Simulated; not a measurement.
**LiNbO3: Sb on a Li site**

Aim: put Sb on a Li site into a supercell of LiNbO3 (R-3 host), relax it, and see where its spin, its levels and any extra charge sit.

Program: an electronic-structure code. Level of theory: DFT PBE, scalar-relativistic, plane waves, PAW. These are calculated values, not measurements.

## 1. The starting structure

The structure is trigonal, space group R-3 (No. 148). Conventional cell: a = 5.212 Å, b = 5.212 Å, c = 14.356 Å, α = 90.00°, β = 90.00°, γ = 120.00°. Li (site symmetry 3) has 3 O at 2.01 Å in its first shell of neighbours. Nb (site symmetry 3) has 6 O at 1.92 to 2.06 Å in its first shell of neighbours. O (site symmetry 1) is surrounded by 2 Nb at 1.92 to 2.06 Å and 1 Li at 2.01 Å.

Structure file:

```
CELL_PARAMETERS angstrom
-5.21200 -3.00915 4.78533
5.21200 -3.00915 4.78533
0.00000 6.01830 4.78533
ATOMIC_POSITIONS crystal
Li 0.37900 0.37900 0.37900
Li 0.87900 0.87900 0.37900
Li 0.87900 0.37900 0.87900
Li 0.37900 0.87900 0.87900
Li 0.62100 0.12100 0.12100
Li 0.12100 0.62100 0.12100
Li 0.12100 0.12100 0.62100
Li 0.62100 0.62100 0.62100
Nb 0.14570 0.14570 0.14570
Nb 0.64570 0.64570 0.14570
Nb 0.64570 0.14570 0.64570
Nb 0.14570 0.64570 0.64570
Nb 0.85430 0.35430 0.35430
Nb 0.35430 0.85430 0.35430
Nb 0.35430 0.35430 0.85430
Nb 0.85430 0.85430 0.85430
O 0.08400 0.38550 0.24450
O 0.58400 0.88550 0.24450
O 0.58400 0.38550 0.74450
O 0.08400 0.88550 0.74450
O 0.24450 0.08400 0.38550
O 0.74450 0.58400 0.38550
O 0.74450 0.08400 0.88550
O 0.24450 0.58400 0.88550
O 0.38550 0.24450 0.08400
O 0.88550 0.74450 0.08400
O 0.88550 0.24450 0.58400
O 0.38550 0.74450 0.58400
O 0.91600 0.11450 0.25550
O 0.41600 0.61450 0.25550
O 0.41600 0.11450 0.75550
O 0.91600 0.61450 0.75550
O 0.75550 0.41600 0.11450
O 0.25550 0.91600 0.11450
O 0.25550 0.41600 0.61450
O 0.75550 0.91600 0.61450
O 0.61450 0.25550 0.41600
O 0.11450 0.75550 0.41600
O 0.11450 0.25550 0.91600
O 0.61450 0.75550 0.91600
```

The runs take a perfect supercell of 40 atoms; the defect goes to fractional position (0.379, 0.379, 0.379).

## 2. The perfect supercell

Input file input.yaml:

```yaml
crystal:
  lattice:
    - [-5.212, -3.00915, 4.785333]
    - [5.212, -3.00915, 4.785333]
    - [0.0, 6.018299, 4.785333]
  atoms:
    - { symbol: Li, position: [0.379, 0.379, 0.379] }
    - { symbol: Li, position: [0.879, 0.879, 0.379] }
    - { symbol: Li, position: [0.879, 0.379, 0.879] }
    - { symbol: Li, position: [0.379, 0.879, 0.879] }
    - { symbol: Li, position: [0.621, 0.121, 0.121] }
    - { symbol: Li, position: [0.121, 0.621, 0.121] }
    - { symbol: Li, position: [0.121, 0.121, 0.621] }
    - { symbol: Li, position: [0.621, 0.621, 0.621] }
    - { symbol: Nb, position: [0.1457, 0.1457, 0.1457] }
    - { symbol: Nb, position: [0.6457, 0.6457, 0.1457] }
    - { symbol: Nb, position: [0.6457, 0.1457, 0.6457] }
    - { symbol: Nb, position: [0.1457, 0.6457, 0.6457] }
    - { symbol: Nb, position: [0.8543, 0.3543, 0.3543] }
    - { symbol: Nb, position: [0.3543, 0.8543, 0.3543] }
    - { symbol: Nb, position: [0.3543, 0.3543, 0.8543] }
    - { symbol: Nb, position: [0.8543, 0.8543, 0.8543] }
    - { symbol: O, position: [0.084, 0.3855, 0.2445] }
    - { symbol: O, position: [0.584, 0.8855, 0.2445] }
    - { symbol: O, position: [0.584, 0.3855, 0.7445] }
    - { symbol: O, position: [0.084, 0.8855, 0.7445] }
    - { symbol: O, position: [0.2445, 0.084, 0.3855] }
    - { symbol: O, position: [0.7445, 0.584, 0.3855] }
    - { symbol: O, position: [0.7445, 0.084, 0.8855] }
    - { symbol: O, position: [0.2445, 0.584, 0.8855] }
    - { symbol: O, position: [0.3855, 0.2445, 0.084] }
    - { symbol: O, position: [0.8855, 0.7445, 0.084] }
    - { symbol: O, position: [0.8855, 0.2445, 0.584] }
    - { symbol: O, position: [0.3855, 0.7445, 0.584] }
    - { symbol: O, position: [0.916, 0.1145, 0.2555] }
    - { symbol: O, position: [0.416, 0.6145, 0.2555] }
    - { symbol: O, position: [0.416, 0.1145, 0.7555] }
    - { symbol: O, position: [0.916, 0.6145, 0.7555] }
    - { symbol: O, position: [0.7555, 0.416, 0.1145] }
    - { symbol: O, position: [0.2555, 0.916, 0.1145] }
    - { symbol: O, position: [0.2555, 0.416, 0.6145] }
    - { symbol: O, position: [0.7555, 0.916, 0.6145] }
    - { symbol: O, position: [0.6145, 0.2555, 0.416] }
    - { symbol: O, position: [0.1145, 0.7555, 0.416] }
    - { symbol: O, position: [0.1145, 0.2555, 0.916] }
    - { symbol: O, position: [0.6145, 0.7555, 0.916] }
basis:
  ecutwfc: 420
  fft_grid_basis: typed
kpoints:
  mp_grid: { grid: [3, 3, 3] }
hamiltonian:
  xc: pbe
  pseudopotentials: { kind: paw }
scf:
  occupations: { method: gaussian, width: 0.05 }
output:
  forces: true
  stress: false
  eigenvalues: true
  bader: false
  write_density: true
  volumetric_format: npy
```

On the command line:

```sh
dft run input.yaml --threads 4 --pin off --max-ram 10240MiB --backend cpu --events-out ev --progress --plain --runs-dir out
```

The log of the run, shortened:

```text
Warning: RAYON_NUM_THREADS=4 ignored (pool sized by the plan → 4); use --threads N
[...]
Pseudopotentials: kind: paw
Pseudopotential: Li, paw, valence charge 3, recommended cutoff 420 eV (normal), Li.paw
Pseudopotential: Nb, paw, valence charge 13, recommended cutoff 420 eV (normal), Nb.paw
Pseudopotential: O, paw, valence charge 6, recommended cutoff 420 eV (normal), O.paw
Functional definition: PBE
[...]
Crystal: 40 atoms, lattice volume = 450.310 Å³
Basis set: ecut = 420 eV, 8769 PW (Γ), exchange–correlation on 108×108×108 points (8 copies of the dense FFT grid, shifted against one another)
Bands: 176, of which v1, the nominal top of the filled ones, is band 136 counted from 1 (135 counted from 0)
[...]
SCF iter   7: F=-51715.499130 eV  HF=-51715.499130 eV  |F-HF|=7.16e-9  |Δ(HF+E_count)|=   8.53e-8  Δρ=1.58e-6  dr2=1.32e-8  ethr=3.68e-11  ⟨swp⟩=8.0  Hψ=3540  notcnv=0
[...]
SCF converged after 7 iterations
Free energy (F): -51715.499130 eV
[...]
E sigma→0 (E₀):  -51715.499130 eV
Fermi energy:    8.378673 eV
[...]
--- Forces (eV/Å), atoms counted from 1 ---
  atom   1  Li     0.00000000     0.00000001    -0.28672691
  atom   2  Li     0.00000000     0.00000001    -0.28672691
  atom   3  Li     0.00000000     0.00000001    -0.28672691
  atom   4  Li     0.00000000     0.00000001    -0.28672691
  atom   5  Li    -0.00000000    -0.00000001     0.28672691
  atom   6  Li    -0.00000000    -0.00000001     0.28672691
  atom   7  Li    -0.00000000    -0.00000001     0.28672691
  atom   8  Li    -0.00000000    -0.00000001     0.28672691
[...]
--- Band table (eV; the first three rows and the last of 6) ---
[...]
```

Run time: 5 s. Hardware: 4 threads of Intel Xeon 6975P-C (Granite Rapids), shared host; peak memory 1.9 GiB.

(Part 1 of 4 ends here.)
